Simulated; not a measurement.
# P interstitial in BP

What does a P interstitial cost in BP, and how do its neighbours move? It is set in a cell of 32 host atoms, in the charges +2, +1, 0.

Computed with an electronic-structure code (DFT PBE, scalar-relativistic, plane waves, PAW, unless a step's input says otherwise).

2 further runs of the same task are left out: 2 set aside as unsound or not needed.

## 1. Starting point

The structure is cubic, space group F-43m (No. 216). The conventional cell has a = 4.548 Å, b = 4.548 Å, c = 4.548 Å, α = 90.00°, β = 90.00°, γ = 90.00°. B (site symmetry -43m) has 4 P at 1.97 Å as nearest neighbours. P (site symmetry -43m) is surrounded by 4 B at 1.97 Å.

Coordinates:

```cif
data_structure
_symmetry_space_group_name_H-M 'P 1'
_symmetry_Int_Tables_number 1
_cell_length_a 3.2161
_cell_length_b 3.2161
_cell_length_c 3.2161
_cell_angle_alpha 60.000
_cell_angle_beta 60.000
_cell_angle_gamma 60.000
_cell_volume 23.52
loop_
_atom_site_label
_atom_site_type_symbol
_atom_site_fract_x
_atom_site_fract_y
_atom_site_fract_z
_atom_site_occupancy
B1 B 0.00000 0.00000 0.00000 1
P1 P 0.25000 0.25000 0.25000 1
```

It goes back to an entry of the Materials Project.

This cell was relaxed beforehand with the same method: volume 11.76 Å³/atom, gap on the mesh 1.25 eV.

The host's static dielectric tensor, from an earlier linear-response run, has a mean of 9.26.

## 2. The perfect supercell

File input.yaml:

```yaml
crystal:
  lattice:
    - [-4.5481927936, 4.5481927936, -4.5481927936]
    - [4.5481927936, -4.5481927936, -4.5481927936]
    - [-4.5481927936, -4.5481927936, 4.5481927936]
  atoms:
    - { symbol: B, position: [0.0, 0.25, 0.75] }
    - { symbol: B, position: [0.75, 0.25, 1.0] }
    - { symbol: B, position: [0.5, 0.25, 0.25] }
    - { symbol: B, position: [0.25, 0.0, 0.75] }
    - { symbol: B, position: [0.25, 0.25, 0.5] }
    - { symbol: B, position: [1.0, 1.0, 1.0] }
    - { symbol: B, position: [0.75, 0.0, 0.25] }
    - { symbol: B, position: [0.5, 0.75, 0.75] }
    - { symbol: B, position: [0.5, 0.0, 0.5] }
    - { symbol: B, position: [0.25, 0.75, 1.0] }
    - { symbol: B, position: [0.0, 0.75, 0.25] }
    - { symbol: B, position: [0.75, 0.5, 0.75] }
    - { symbol: B, position: [0.75, 0.75, 0.5] }
    - { symbol: B, position: [0.5, 0.5, 1.0] }
    - { symbol: B, position: [0.25, 0.5, 0.25] }
    - { symbol: B, position: [0.0, 0.5, 0.5] }
    - { symbol: P, position: [0.0, 0.5, 0.75] }
    - { symbol: P, position: [0.75, 0.5, 0.0] }
    - { symbol: P, position: [0.5, 0.5, 0.25] }
    - { symbol: P, position: [0.25, 0.25, 0.75] }
    - { symbol: P, position: [0.25, 0.5, 0.5] }
    - { symbol: P, position: [0.0, 0.25, 0.0] }
    - { symbol: P, position: [0.75, 0.25, 0.25] }
    - { symbol: P, position: [0.5, 0.0, 0.75] }
    - { symbol: P, position: [0.5, 0.25, 0.5] }
    - { symbol: P, position: [0.25, 0.0, 0.0] }
    - { symbol: P, position: [0.0, 0.0, 0.25] }
    - { symbol: P, position: [0.75, 0.75, 0.75] }
    - { symbol: P, position: [0.75, 0.0, 0.5] }
    - { symbol: P, position: [0.5, 0.75, 0.0] }
    - { symbol: P, position: [0.25, 0.75, 0.25] }
    - { symbol: P, position: [0.0, 0.75, 0.5] }
basis:
  ecutwfc: 420
  xc_grid: 2
kpoints:
  mp_grid: { grid: [1, 1, 1], shift: [0.0, 0.0, 0.0] }
hamiltonian:
  xc: pbe
scf:
  occupations: { method: gaussian, width: 0.01 }
output:
  forces: true
  stress: true
  eigenvalues: true
```

The run is started by

```
dft run input.yaml --threads 4 --pin off --max-ram 8192MiB --backend cpu --events-out ev --progress --plain --runs-dir out
```

Output, cut to the lines that bear on the results:

```text
Warning: RAYON_NUM_THREADS=4 ignored (pool sized by the plan → 4); use --threads N
[...]
Pseudopotentials: kind: paw
Pseudopotential: B, paw, valence charge 3, recommended cutoff 420 eV (normal), B.paw
Pseudopotential: P, paw, valence charge 5, recommended cutoff 420 eV (normal), P.paw
Functional definition: PBE
[...]
Crystal: 32 atoms, lattice volume = 376.337 Å³
Basis set: ecut = 420 eV, 7395 PW (Γ), exchange–correlation on 108×108×108 points (8 copies of the dense FFT grid, shifted against one another)
Bands: 96, of which v1, the nominal top of the filled ones, is band 64 counted from 1 (63 counted from 0)
Symmetry: 384 space group operations
Space group: F-43m (ITA 216), of the structure as read, at distance tolerance 7.2e-5 Å
[...]
Free energy (F): -14594.080937 eV
[...]
E sigma→0 (E₀):  -14594.080937 eV
Fermi energy:    9.896207 eV
[...]
--- Forces (eV/Å), atoms counted from 1 ---
  atom   1  B     -0.00000000     0.00000000    -0.00000000
  atom   2  B     -0.00000000     0.00000000     0.00000000
  atom   3  B     -0.00000000     0.00000000     0.00000000
  atom   4  B      0.00000000     0.00000000    -0.00000000
  atom   5  B     -0.00000000     0.00000000     0.00000000
  atom   6  B      0.00000000     0.00000000    -0.00000000
  atom   7  B     -0.00000000     0.00000000     0.00000000
  atom   8  B     -0.00000000     0.00000000    -0.00000000
[...]
--- Stress (GPa, compression-positive) ---
        2.111999       0.000000      -0.000000
        0.000000       2.111999       0.000000
        0.000000       0.000000       2.111999
  P = ⅓ Tr σ = 2.1120 GPa (21.120 kbar)
--- Band table (eV) ---
[...]
```

It took 1.7 s on 4 threads of Arm Neoverse N1, shared host; peak memory 0.43 GiB.

The supercell's rows, in vectors of the relaxed cell: 1 -3 1; -3 1 1; 1 1 -3.

## 3. Making the defect

The extra atom is put at (0.500, 0.500, 0.500) of the supercell, the middle of a void of radius 1.97 Å. The other atoms start on their ideal sites. Its neighbours are 4 P at 1.97 Å, 6 B at 2.27 Å.

## 4. Charge state 0

File input.yaml:

```yaml
crystal:
  lattice:
    - [-4.5481927936, 4.5481927936, -4.5481927936]
    - [4.5481927936, -4.5481927936, -4.5481927936]
    - [-4.5481927936, -4.5481927936, 4.5481927936]
  atoms:
    - { symbol: B, position: [0.0, 0.25, 0.75] }
    - { symbol: B, position: [0.75, 0.25, 1.0] }
    - { symbol: B, position: [0.5, 0.25, 0.25], spin: 0.091 }
    - { symbol: B, position: [0.25, 0.0, 0.75] }
    - { symbol: B, position: [0.25, 0.25, 0.5], spin: 0.091 }
    - { symbol: B, position: [1.0, 1.0, 1.0] }
    - { symbol: B, position: [0.75, 0.0, 0.25] }
    - { symbol: B, position: [0.5, 0.75, 0.75], spin: 0.091 }
    - { symbol: B, position: [0.5, 0.0, 0.5] }
    - { symbol: B, position: [0.25, 0.75, 1.0] }
    - { symbol: B, position: [0.0, 0.75, 0.25] }
    - { symbol: B, position: [0.75, 0.5, 0.75], spin: 0.091 }
    - { symbol: B, position: [0.75, 0.75, 0.5], spin: 0.091 }
    - { symbol: B, position: [0.5, 0.5, 1.0] }
    - { symbol: B, position: [0.25, 0.5, 0.25], spin: 0.091 }
    - { symbol: B, position: [0.0, 0.5, 0.5] }
    - { symbol: P, position: [0.0, 0.5, 0.75] }
    - { symbol: P, position: [0.75, 0.5, 0.0] }
    - { symbol: P, position: [0.5, 0.5, 0.25], spin: 0.091 }
    - { symbol: P, position: [0.25, 0.25, 0.75] }
    - { symbol: P, position: [0.25, 0.5, 0.5], spin: 0.091 }
    - { symbol: P, position: [0.0, 0.25, 0.0] }
    - { symbol: P, position: [0.75, 0.25, 0.25] }
    - { symbol: P, position: [0.5, 0.0, 0.75] }
    - { symbol: P, position: [0.5, 0.25, 0.5], spin: 0.091 }
    - { symbol: P, position: [0.25, 0.0, 0.0] }
    - { symbol: P, position: [0.0, 0.0, 0.25] }
    - { symbol: P, position: [0.75, 0.75, 0.75], spin: 0.091 }
    - { symbol: P, position: [0.75, 0.0, 0.5] }
    - { symbol: P, position: [0.5, 0.75, 0.0] }
    - { symbol: P, position: [0.25, 0.75, 0.25] }
    - { symbol: P, position: [0.0, 0.75, 0.5] }
    - { symbol: P, position: [0.5, 0.5, 0.5], spin: 0.091 }
  host:
    lattice:
      - [0.0, 2.2740963968, 2.2740963968]
      - [2.2740963968, 0.0, 2.2740963968]
      - [2.2740963968, 2.2740963968, 0.0]
    atoms:
      - { symbol: B, position: [0.0, 0.0, 0.0] }
      - { symbol: P, position: [0.25, 0.25, 0.25] }
basis:
  ecutwfc: 420
  xc_grid: 2
kpoints:
  mp_grid: { grid: [1, 1, 1], shift: [0.0, 0.0, 0.0] }
hamiltonian:
  xc: pbe
scf:
  occupations: { method: gaussian, width: 0.01 }
output:
  forces: true
  stress: false
  eigenvalues: true
  populations: true
  charged_corrections:
    defect_position: [0.5, 0.5, 0.5]
    epsilon: [[9.2563, 0.0, 0.0], [0.0, 9.2563, 0.0], [0.0, 0.0, 9.2563]]
magnetization:
  spin_polarized: true
relax:
  adjacent_minimum: "off"
  f_tol: 0.025
  max_steps: 45
```

The run is started by

```
dft run input.yaml --threads 4 --pin off --max-ram 8192MiB --backend cpu --events-out ev --progress --plain --runs-dir out
```

Output, cut to the lines that bear on the results:

```text
Warning: RAYON_NUM_THREADS=4 ignored (pool sized by the plan → 4); use --threads N
[...]
Pseudopotentials: kind: paw
Pseudopotential: B, paw, valence charge 3, recommended cutoff 420 eV (normal), B.paw
Pseudopotential: P, paw, valence charge 5, recommended cutoff 420 eV (normal), P.paw
Functional definition: PBE
[...]
Crystal: 33 atoms, lattice volume = 376.337 Å³
[...]
spin=Collinear: Resta preconditioning applied to the charge; magnetization (m = ρ↑ − ρ↓) channel mixes plain (no charge-response kernel on spin).
[...]
SCF iter   6: F=-15341.064364 eV  HF=-15341.064364 eV  |F-HF|=1.78e-9  |Δ(HF+E_count)|=   4.36e-7  Δρ=1.63e-6 (↑1.63e-6 ↓1.54e-6)  dr2=2.85e-8  dr2_m=4.17e-9  M=3.000 μB ∫|m|=3.115 μB  ethr=2.55e-10  ⟨swp⟩=1.5  Hψ=488  notcnv=0
[...]
```

(Part 1 of 4 ends here.)
